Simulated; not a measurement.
# ZrS: a line through a two-coordinate scan

One line of a two-coordinate grid on ZrS (Fm-3m, No. 225; 2 atoms in the cell): total spin moment of the cell, held fixed is varied, at volume per atom = 14.63 Å³.

The COD entry's cell or inner coordinates are ideal or old and differ from later refinements, so a difference from it is no clean test against experiment.

Method: DFT LDA, scalar-relativistic, plane waves, PAW.

55 further runs of the same task are left out: 55 set aside as unsound or not needed. Runs told in other sessions of the task aren't counted.

## (1) The structure to begin with

Symmetry: Fm-3m, No. 225, cubic system. The conventional cell has a = 5.134 Å, b = 5.134 Å, c = 5.134 Å, α = 90.00°, β = 90.00°, γ = 90.00°. Zr (site symmetry m-3m) has 6 S at 2.57 Å in its first shell of neighbours. S (site symmetry m-3m) has 6 Zr at 2.57 Å in its first shell of neighbours.

Coordinates:

```
Zr S
1.0
     0.00000    2.56714    2.56714
     2.56714    0.00000    2.56714
     2.56714    2.56714    0.00000
Zr S
1 1
Direct
  0.00000 0.00000 0.00000
  0.50000 0.50000 0.50000
```

It is the result of an earlier relaxation at this level (volume 16.92 Å³/atom; gap on the mesh: none (metal)).

## (2) The scan

The energy is mapped over volume and a fixed ferromagnetic moment.

- volume per atom: 9 values from 13.87 to 19.96 Å³
- total spin moment of the cell, held fixed: 11 values from 0.0 to 1.0 μB

Nothing else is relaxed (shape and fractional coordinates fixed). Points are written as (first, second).

## (3) Point (14.63 Å³, 0.0 μB)

File input.yaml:

```yaml
crystal:
  lattice:
    - [0.0, 2.4459881587, 2.4459881587]
    - [2.4459881587, 0.0, 2.4459881587]
    - [2.4459881587, 2.4459881587, 0.0]
  atoms:
    - { symbol: Zr, position: [0.0, 0.0, 0.0] }
    - { symbol: S, position: [0.5, 0.5, 0.5] }
basis:
  ecutwfc: 420
kpoints:
  mp_grid: { grid: [16, 16, 16] }
hamiltonian:
  xc: lda
  pseudopotentials: { kind: paw, paw: { folder: soft_1 } }
scf:
  occupations: { method: gaussian, width: 0.15 }
  lower_state_search: "off"
output:
  forces: true
  stress: true
  eigenvalues: true
```

Run with:

```
dft run input.yaml --threads 2 --pin off --max-ram 4096MiB --backend cpu --events-out ev --progress --plain --runs-dir out
```

The log of the run (excerpt; [...] marks lines left out):

```text
Warning: <dir> the record states the generating functional pbe (its physics header spells it `PBE`), which answers neither for hamiltonian.xc's functional nor for the lda family's — results may be inconsistent (PPs are generated against a specific XC)
[...]
Warning: RAYON_NUM_THREADS=2 ignored (pool sized by the plan → 2); use --threads N
[...]
Pseudopotentials: kind: paw
Pseudopotential: Zr, paw, valence charge 12, recommended cutoff 420 eV (normal), <dir>
Pseudopotential: S, paw, valence charge 6, recommended cutoff 420 eV (normal), <dir>
Functional definition: SPW92
[...]
Crystal: 2 atoms, lattice volume = 29.268 Å³
Basis set: ecut = 420 eV, 537 PW (Γ)
Bands: 13, of which v1, the nominal top of the filled ones, is band 9 counted from 1 (8 counted from 0)
Symmetry: 48 space group operations
Space group: Fm-3m (ITA 225), of the structure as read, at distance tolerance 3.1e-5 Å
k-points: 145 of 4096
[...]
SCF iter   1: F=—  HF=-4949.895784 eV  |F-HF|=—  |Δ(HF+E_count)|=         —  Δρ=2.57e-2  dr2=2.07e-1  ethr=3.10e-3  ⟨swp⟩=6.0  Hψ=26303  notcnv=0  defer=5
[...]
SCF iter   6: F=-4949.829313 eV  HF=-4949.829313 eV  |F-HF|=8.03e-9  |Δ(HF+E_count)|=   4.18e-7  Δρ=9.95e-6  dr2=1.76e-8  ethr=5.56e-10  ⟨swp⟩=9.9  Hψ=13939  notcnv=0
[...]
SCF converged after 6 iterations
Free energy (F): -4949.829313 eV
[...]
E sigma→0 (E₀):  -4949.824526 eV
Entropy (-TS):   -0.009573 eV (-4.787 meV/atom)
Fermi energy:    18.038149 eV
[...]
--- Forces (eV/Å), atoms counted from 1 ---
  atom   1  Zr    -0.00000000     0.00000000     0.00000000
  atom   2  S      0.00000000    -0.00000000    -0.00000000
[...]
--- Stress (GPa, compression-positive) ---
       31.017719      -0.000000       0.000000
        0.000000      31.017719      -0.000000
        0.000000       0.000000      31.017719
  P = ⅓ Tr σ = 31.0177 GPa (310.177 kbar)
--- Band table (eV; the first three rows and the last of 145) ---
  k-point 0: bands = ["-31.3361", "-9.3549", "-9.3549", "-9.3549", "1.3187", "14.5924", "14.5924", "14.5924", "16.1440", "16.1440", "16.1440", "17.0630", "17.0630", "21.8615", "25.2771", "32.3225", "32.3225"]
[...]
```

Wall time 1.1 s (2 threads of Intel Xeon 6975P-C (Granite Rapids), shared host); peak memory 0.39 GiB.

## (4) Grid point (14.63 Å³, 0.1 μB)

input.yaml: that of step 3 with these lines changed.

```diff
@@ -6,3 +6,3 @@
   atoms:
-    - { symbol: Zr, position: [0.0, 0.0, 0.0] }
+    - { symbol: Zr, position: [0.0, 0.0, 0.0], spin: 0.1 }
     - { symbol: S, position: [0.5, 0.5, 0.5] }
@@ -22 +22,6 @@
   eigenvalues: true
+  populations: true
+magnetization:
+  spin_polarized: true
+  initial_magnetization: 0.1
+  spin_locking: { lock_magnetization: hard }
```

Run with:

```
dft run input.yaml --threads 2 --pin off --max-ram 4096MiB --backend cpu --events-out ev --progress --plain --runs-dir out
```

The log of the run (excerpt; [...] marks lines left out):

```text
[...]
SCF converged after 8 iterations
Stability checked in part: among states of this total moment the steps that led to this state did not find it unstable. No probe was made; neither looks for a lower state of another moment (fixed_total_moment; see scf.lower_state_search)
Magnetization: 0.1000 μB (9.0500 up, 8.9500 down)
Absolute magnetization: 0.1000 μB (∫|ρ↑−ρ↓|, with the PAW one-centre terms)
Spin contamination: 0.0000 ħ² per cell (⟨S²⟩ above its minimum at these occupations)
Per-site moments (μB) at R_I (Å): [(0.039961999737362475, 1.00897011546375), (0.015394982545994897, 1.00897011546375)]
Free energy (F): -4949.824546 eV
[...]
E sigma→0 (E₀):  -4949.819216 eV
Entropy (-TS):   -0.010659 eV (-5.329 meV/atom)
Fermi energy:    18.028917 (↑ 18.122532, ↓ 17.935301) eV
[...]
--- Forces (eV/Å), atoms counted from 1 ---
  atom   1  Zr    -0.00000000     0.00000000    -0.00000000
  atom   2  S      0.00000000    -0.00000000    -0.00000000
[...]
--- Stress (GPa, compression-positive) ---
       31.079592      -0.000000       0.000000
        0.000000      31.079592      -0.000000
        0.000000      -0.000000      31.079592
  P = ⅓ Tr σ = 31.0796 GPa (310.796 kbar)
--- Band table (eV; the first three rows and the last of 290) ---
  k-point 0 ↑: bands = ["-31.3524", "-9.3734", "-9.3734", "-9.3734", "1.3060", "14.5807", "14.5807", "14.5807", "16.1218", "16.1218", "16.1218", "17.0440", "17.0440", "21.8434"]
[...]
--- Löwdin populations: 2 sites ---
  site symbol       q [e]    m [muB]
     0     Zr     11.9621     0.0816
     1      S      5.8732     0.0103
  spilling = 0.009153 (of n_electrons = 18.000000)
```

It took 2.4 s on 2 threads of Intel Xeon 6975P-C (Granite Rapids), shared host; peak memory 0.41 GiB.

## (5) Point (14.63 Å³, 0.2 μB)

input.yaml: that of step 4 with these lines changed.

```diff
@@ -6,3 +6,3 @@
   atoms:
-    - { symbol: Zr, position: [0.0, 0.0, 0.0], spin: 0.1 }
+    - { symbol: Zr, position: [0.0, 0.0, 0.0], spin: 0.2 }
     - { symbol: S, position: [0.5, 0.5, 0.5] }
@@ -25,3 +25,3 @@
   spin_polarized: true
-  initial_magnetization: 0.1
+  initial_magnetization: 0.2
   spin_locking: { lock_magnetization: hard }
```

Run with:

```
dft run input.yaml --threads 2 --pin off --max-ram 4096MiB --backend cpu --events-out ev --progress --plain --runs-dir out
```

The log of the run (excerpt; [...] marks lines left out):

```text
Warning: <dir> the record states the generating functional pbe (its physics header spells it `PBE`), which answers neither for hamiltonian.xc's functional nor for the lda family's — results may be inconsistent (PPs are generated against a specific XC)
[...]
Warning: output.stress: scf.convergence.dr2_threshold = 1e-7 eV (the SCF's general default) is looser than the 2e-10 eV advised for a printed stress (1e-10 eV for each atom of the cell: 2). What an SCF threshold leaves in a stress goes as its square root, and in the free energy as the [...]
Warning: RAYON_NUM_THREADS=2 ignored (pool sized by the plan → 2); use --threads N
[...]
[... 4 set-up lines as earlier in the session ...]
[...]
Crystal: 2 atoms, lattice volume = 29.268 Å³
Basis set: ecut = 420 eV, 537 PW (Γ)
Bands: 14, of which v1, the nominal top of the filled ones, is band 9 counted from 1 (8 counted from 0)
[... 1 set-up line as earlier in the session ...]
[...]
Magnetization: 0.2000 μB (9.1000 up, 8.9000 down)
Absolute magnetization: 0.2000 μB (∫|ρ↑−ρ↓|, with the PAW one-centre terms)
Spin contamination: 0.0000 ħ² per cell (⟨S²⟩ above its minimum at these occupations)
Per-site moments (μB) at R_I (Å): [(0.08028903120193757, 1.00897011546375), (0.03020688389970651, 1.00897011546375)]
Free energy (F): -4949.811049 eV
[...]
E sigma→0 (E₀):  -4949.804995 eV
Entropy (-TS):   -0.012108 eV (-6.054 meV/atom)
Fermi energy:    18.012931 (↑ 18.187207, ↓ 17.838655) eV
[...]
--- Forces (eV/Å), atoms counted from 1 ---
  atom   1  Zr    -0.00000000     0.00000000    -0.00000000
  atom   2  S      0.00000000     0.00000000     0.00000000
[...]
--- Stress (GPa, compression-positive) ---
       31.228755       0.000000      -0.000000
        0.000000      31.228755       0.000000
        0.000000       0.000000      31.228755
  P = ⅓ Tr σ = 31.2288 GPa (312.288 kbar)
--- Band table (eV; the first three rows and the last of 290) ---
  k-point 0 ↑: bands = ["-31.3681", "-9.3915", "-9.3915", "-9.3915", "1.2940", "14.5698", "14.5698", "14.5698", "16.0999", "16.0999", "16.0999", "17.0252", "17.0252", "21.8256"]
[...]
--- Löwdin populations: 2 sites ---
  site symbol       q [e]    m [muB]
     0     Zr     11.9608     0.1641
     1      S      5.8743     0.0196
  spilling = 0.009162 (of n_electrons = 18.000000)
```

Wall time 2.4 s (2 threads of Intel Xeon 6975P-C (Granite Rapids), shared host); peak memory 0.4 GiB.

## (6) Point (14.63 Å³, 0.3 μB)

input.yaml: that of step 5 with these lines changed.

```diff
@@ -6,3 +6,3 @@
   atoms:
-    - { symbol: Zr, position: [0.0, 0.0, 0.0], spin: 0.2 }
+    - { symbol: Zr, position: [0.0, 0.0, 0.0], spin: 0.3 }
     - { symbol: S, position: [0.5, 0.5, 0.5] }
@@ -25,3 +25,3 @@
   spin_polarized: true
-  initial_magnetization: 0.2
+  initial_magnetization: 0.3
   spin_locking: { lock_magnetization: hard }
```

Run with:

```
dft run input.yaml --threads 2 --pin off --max-ram 4096MiB --backend cpu --events-out ev --progress --plain --runs-dir out
```

The log of the run (excerpt; [...] marks lines left out):

```text
Warning: <dir> the record states the generating functional pbe (its physics header spells it `PBE`), which answers neither for hamiltonian.xc's functional nor for the lda family's — results may be inconsistent (PPs are generated against a specific XC)
[...]
Warning: output.stress: scf.convergence.dr2_threshold = 1e-7 eV (the SCF's general default) is looser than the 2e-10 eV advised for a printed stress (1e-10 eV for each atom of the cell: 2). What an SCF threshold leaves in a stress goes as its square root, and in the free energy as the [...]
Warning: RAYON_NUM_THREADS=2 ignored (pool sized by the plan → 2); use --threads N
[...]
[... 4 set-up lines as earlier in the session ...]
[...]
Crystal: 2 atoms, lattice volume = 29.268 Å³
Basis set: ecut = 420 eV, 537 PW (Γ)
Bands: 14, of which v1, the nominal top of the filled ones, is band 9 counted from 1 (8 counted from 0)
[... 1 set-up line as earlier in the session ...]
[...]
Magnetization: 0.3000 μB (9.1500 up, 8.8500 down)
Absolute magnetization: 0.3000 μB (∫|ρ↑−ρ↓|, with the PAW one-centre terms)
Spin contamination: 0.0000 ħ² per cell (⟨S²⟩ above its minimum at these occupations)
Per-site moments (μB) at R_I (Å): [(0.12106973247566155, 1.00897011546375), (0.04473910486257358, 1.00897011546375)]
Free energy (F): -4949.789953 eV
[...]
E sigma→0 (E₀):  -4949.783603 eV
Entropy (-TS):   -0.012699 eV (-6.350 meV/atom)
Fermi energy:    17.997868 (↑ 18.244796, ↓ 17.750941) eV
[...]
--- Forces (eV/Å), atoms counted from 1 ---
  atom   1  Zr    -0.00000000    -0.00000000     0.00000000
  atom   2  S      0.00000000     0.00000000    -0.00000000
[...]
--- Stress (GPa, compression-positive) ---
       31.427700      -0.000000       0.000000
        0.000000      31.427700      -0.000000
       -0.000000       0.000000      31.427700
  P = ⅓ Tr σ = 31.4277 GPa (314.277 kbar)
--- Band table (eV; the first three rows and the last of 290) ---
  k-point 0 ↑: bands = ["-31.3822", "-9.4081", "-9.4081", "-9.4081", "1.2816", "14.5584", "14.5584", "14.5584", "16.0785", "16.0785", "16.0785", "17.0068", "17.0068", "21.8080"]
[...]
--- Löwdin populations: 2 sites ---
  site symbol       q [e]    m [muB]
     0     Zr     11.9597     0.2472
     1      S      5.8750     0.0284
  spilling = 0.009184 (of n_electrons = 18.000000)
```

It took 3 s on 2 threads of Intel Xeon 6975P-C (Granite Rapids), shared host; peak memory 0.4 GiB.

## (7) Point (14.63 Å³, 0.4 μB)

input.yaml: that of step 6 with these lines changed.

```diff
@@ -6,3 +6,3 @@
   atoms:
-    - { symbol: Zr, position: [0.0, 0.0, 0.0], spin: 0.3 }
+    - { symbol: Zr, position: [0.0, 0.0, 0.0], spin: 0.4 }
     - { symbol: S, position: [0.5, 0.5, 0.5] }
@@ -25,3 +25,3 @@
   spin_polarized: true
-  initial_magnetization: 0.3
+  initial_magnetization: 0.4
   spin_locking: { lock_magnetization: hard }
```

Run with:

```
dft run input.yaml --threads 2 --pin off --max-ram 4096MiB --backend cpu --events-out ev --progress --plain --runs-dir out
```

The log of the run (excerpt; [...] marks lines left out):

```text
Warning: <dir> the record states the generating functional pbe (its physics header spells it `PBE`), which answers neither for hamiltonian.xc's functional nor for the lda family's — results may be inconsistent (PPs are generated against a specific XC)
[...]
Warning: output.stress: scf.convergence.dr2_threshold = 1e-7 eV (the SCF's general default) is looser than the 2e-10 eV advised for a printed stress (1e-10 eV for each atom of the cell: 2). What an SCF threshold leaves in a stress goes as its square root, and in the free energy as the [...]
Warning: RAYON_NUM_THREADS=2 ignored (pool sized by the plan → 2); use --threads N
[...]
[... 4 set-up lines as earlier in the session ...]
[...]
Crystal: 2 atoms, lattice volume = 29.268 Å³
Basis set: ecut = 420 eV, 537 PW (Γ)
Bands: 14, of which v1, the nominal top of the filled ones, is band 9 counted from 1 (8 counted from 0)
[... 1 set-up line as earlier in the session ...]
[...]
Magnetization: 0.4000 μB (9.2000 up, 8.8000 down)
Absolute magnetization: 0.4000 μB (∫|ρ↑−ρ↓|, with the PAW one-centre terms)
Spin contamination: 0.0000 ħ² per cell (⟨S²⟩ above its minimum at these occupations)
Per-site moments (μB) at R_I (Å): [(0.16169013020221146, 1.00897011546375), (0.05952494477761275, 1.00897011546375)]
Free energy (F): -4949.761770 eV
[...]
E sigma→0 (E₀):  -4949.755201 eV
Entropy (-TS):   -0.013138 eV (-6.569 meV/atom)
Fermi energy:    17.984787 (↑ 18.301015, ↓ 17.668559) eV
[...]
--- Forces (eV/Å), atoms counted from 1 ---
  atom   1  Zr    -0.00000000     0.00000000     0.00000000
  atom   2  S      0.00000000    -0.00000000     0.00000000
[...]
--- Stress (GPa, compression-positive) ---
       31.668630       0.000000       0.000000
       -0.000000      31.668630       0.000000
        0.000000      -0.000000      31.668630
  P = ⅓ Tr σ = 31.6686 GPa (316.686 kbar)
--- Band table (eV; the first three rows and the last of 290) ---
  k-point 0 ↑: bands = ["-31.3926", "-9.4214", "-9.4214", "-9.4214", "1.2683", "14.5460", "14.5460", "14.5460", "16.0583", "16.0583", "16.0583", "16.9899", "16.9899", "21.7901"]
[...]
--- Löwdin populations: 2 sites ---
  site symbol       q [e]    m [muB]
     0     Zr     11.9590     0.3300
     1      S      5.8750     0.0376
  spilling = 0.009221 (of n_electrons = 18.000000)
```

Wall time 2.3 s (2 threads of Intel Xeon 6975P-C (Granite Rapids), shared host); peak memory 0.41 GiB.

## (8) Grid point (14.63 Å³, 0.5 μB)

input.yaml: that of step 7 with these lines changed.

```diff
@@ -6,3 +6,3 @@
   atoms:
-    - { symbol: Zr, position: [0.0, 0.0, 0.0], spin: 0.4 }
+    - { symbol: Zr, position: [0.0, 0.0, 0.0], spin: 0.5 }
     - { symbol: S, position: [0.5, 0.5, 0.5] }
@@ -25,3 +25,3 @@
   spin_polarized: true
-  initial_magnetization: 0.4
+  initial_magnetization: 0.5
   spin_locking: { lock_magnetization: hard }
```

Run with:

```
dft run input.yaml --threads 2 --pin off --max-ram 4096MiB --backend cpu --events-out ev --progress --plain --runs-dir out
```

The log of the run (excerpt; [...] marks lines left out):

```text
[...]
SCF converged after 8 iterations
Stability checked in part: among states of this total moment the steps that led to this state did not find it unstable. No probe was made; neither looks for a lower state of another moment (fixed_total_moment; see scf.lower_state_search)
Magnetization: 0.5000 μB (9.2500 up, 8.7500 down)
Absolute magnetization: 0.5000 μB (∫|ρ↑−ρ↓|, with the PAW one-centre terms)
Spin contamination: 0.0001 ħ² per cell (⟨S²⟩ above its minimum at these occupations)
Per-site moments (μB) at R_I (Å): [(0.20167271346629212, 1.00897011546375), (0.07470204481059411, 1.00897011546375)]
Free energy (F): -4949.726788 eV
[...]
E sigma→0 (E₀):  -4949.720154 eV
Entropy (-TS):   -0.013268 eV (-6.634 meV/atom)
Fermi energy:    17.972832 (↑ 18.356175, ↓ 17.589488) eV
[...]
--- Forces (eV/Å), atoms counted from 1 ---
  atom   1  Zr    -0.00000000    -0.00000000     0.00000000
  atom   2  S      0.00000000    -0.00000000    -0.00000000
[...]
--- Stress (GPa, compression-positive) ---
       31.951575       0.000000      -0.000000
        0.000000      31.951575      -0.000000
        0.000000       0.000000      31.951575
  P = ⅓ Tr σ = 31.9516 GPa (319.516 kbar)
--- Band table (eV; the first three rows and the last of 290) ---
  k-point 0 ↑: bands = ["-31.3997", "-9.4315", "-9.4315", "-9.4315", "1.2543", "14.5327", "14.5327", "14.5327", "16.0390", "16.0390", "16.0390", "16.9747", "16.9747", "21.7717"]
[...]
--- Löwdin populations: 2 sites ---
  site symbol       q [e]    m [muB]
     0     Zr     11.9587     0.4120
     1      S      5.8744     0.0475
  spilling = 0.009270 (of n_electrons = 18.000000)
```

Wall time 2.4 s (2 threads of Intel Xeon 6975P-C (Granite Rapids), shared host); peak memory 0.41 GiB.

## (9) The run at (14.63 Å³, 0.6 μB)

input.yaml: that of step 8 with these lines changed.

```diff
@@ -6,3 +6,3 @@
   atoms:
-    - { symbol: Zr, position: [0.0, 0.0, 0.0], spin: 0.5 }
+    - { symbol: Zr, position: [0.0, 0.0, 0.0], spin: 0.6 }
     - { symbol: S, position: [0.5, 0.5, 0.5] }
@@ -25,3 +25,3 @@
   spin_polarized: true
-  initial_magnetization: 0.5
+  initial_magnetization: 0.6
   spin_locking: { lock_magnetization: hard }
```

Run with:

```
dft run input.yaml --threads 2 --pin off --max-ram 4096MiB --backend cpu --events-out ev --progress --plain --runs-dir out
```

The log of the run (excerpt; [...] marks lines left out):

```text
[...]
SCF converged after 8 iterations
Stability checked in part: among states of this total moment the steps that led to this state did not find it unstable. No probe was made; neither looks for a lower state of another moment (fixed_total_moment; see scf.lower_state_search)
Magnetization: 0.6000 μB (9.3000 up, 8.7000 down)
Absolute magnetization: 0.6000 μB (∫|ρ↑−ρ↓|, with the PAW one-centre terms)
Spin contamination: 0.0001 ħ² per cell (⟨S²⟩ above its minimum at these occupations)
Per-site moments (μB) at R_I (Å): [(0.24116357115673812, 1.00897011546375), (0.08994656265953119, 1.00897011546375)]
Free energy (F): -4949.684978 eV
[...]
E sigma→0 (E₀):  -4949.678858 eV
Entropy (-TS):   -0.012241 eV (-6.120 meV/atom)
Fermi energy:    17.958304 (↑ 18.412587, ↓ 17.504021) eV
[...]
--- Forces (eV/Å), atoms counted from 1 ---
  atom   1  Zr    -0.00000000    -0.00000000    -0.00000000
  atom   2  S      0.00000000     0.00000000     0.00000000
[...]
--- Stress (GPa, compression-positive) ---
       32.282341       0.000000       0.000000
       -0.000000      32.282341      -0.000000
       -0.000000      -0.000000      32.282341
  P = ⅓ Tr σ = 32.2823 GPa (322.823 kbar)
--- Band table (eV; the first three rows and the last of 290) ---
  k-point 0 ↑: bands = ["-31.4050", "-9.4401", "-9.4401", "-9.4401", "1.2400", "14.5192", "14.5192", "14.5192", "16.0202", "16.0202", "16.0202", "16.9604", "16.9604", "21.7529"]
[...]
--- Löwdin populations: 2 sites ---
  site symbol       q [e]    m [muB]
     0     Zr     11.9585     0.4936
     1      S      5.8736     0.0575
  spilling = 0.009331 (of n_electrons = 18.000000)
```

Run time: 2.5 s. Hardware: 2 threads of Intel Xeon 6975P-C (Granite Rapids), shared host; peak memory 0.41 GiB.

(Part 1 of 2 ends here.)
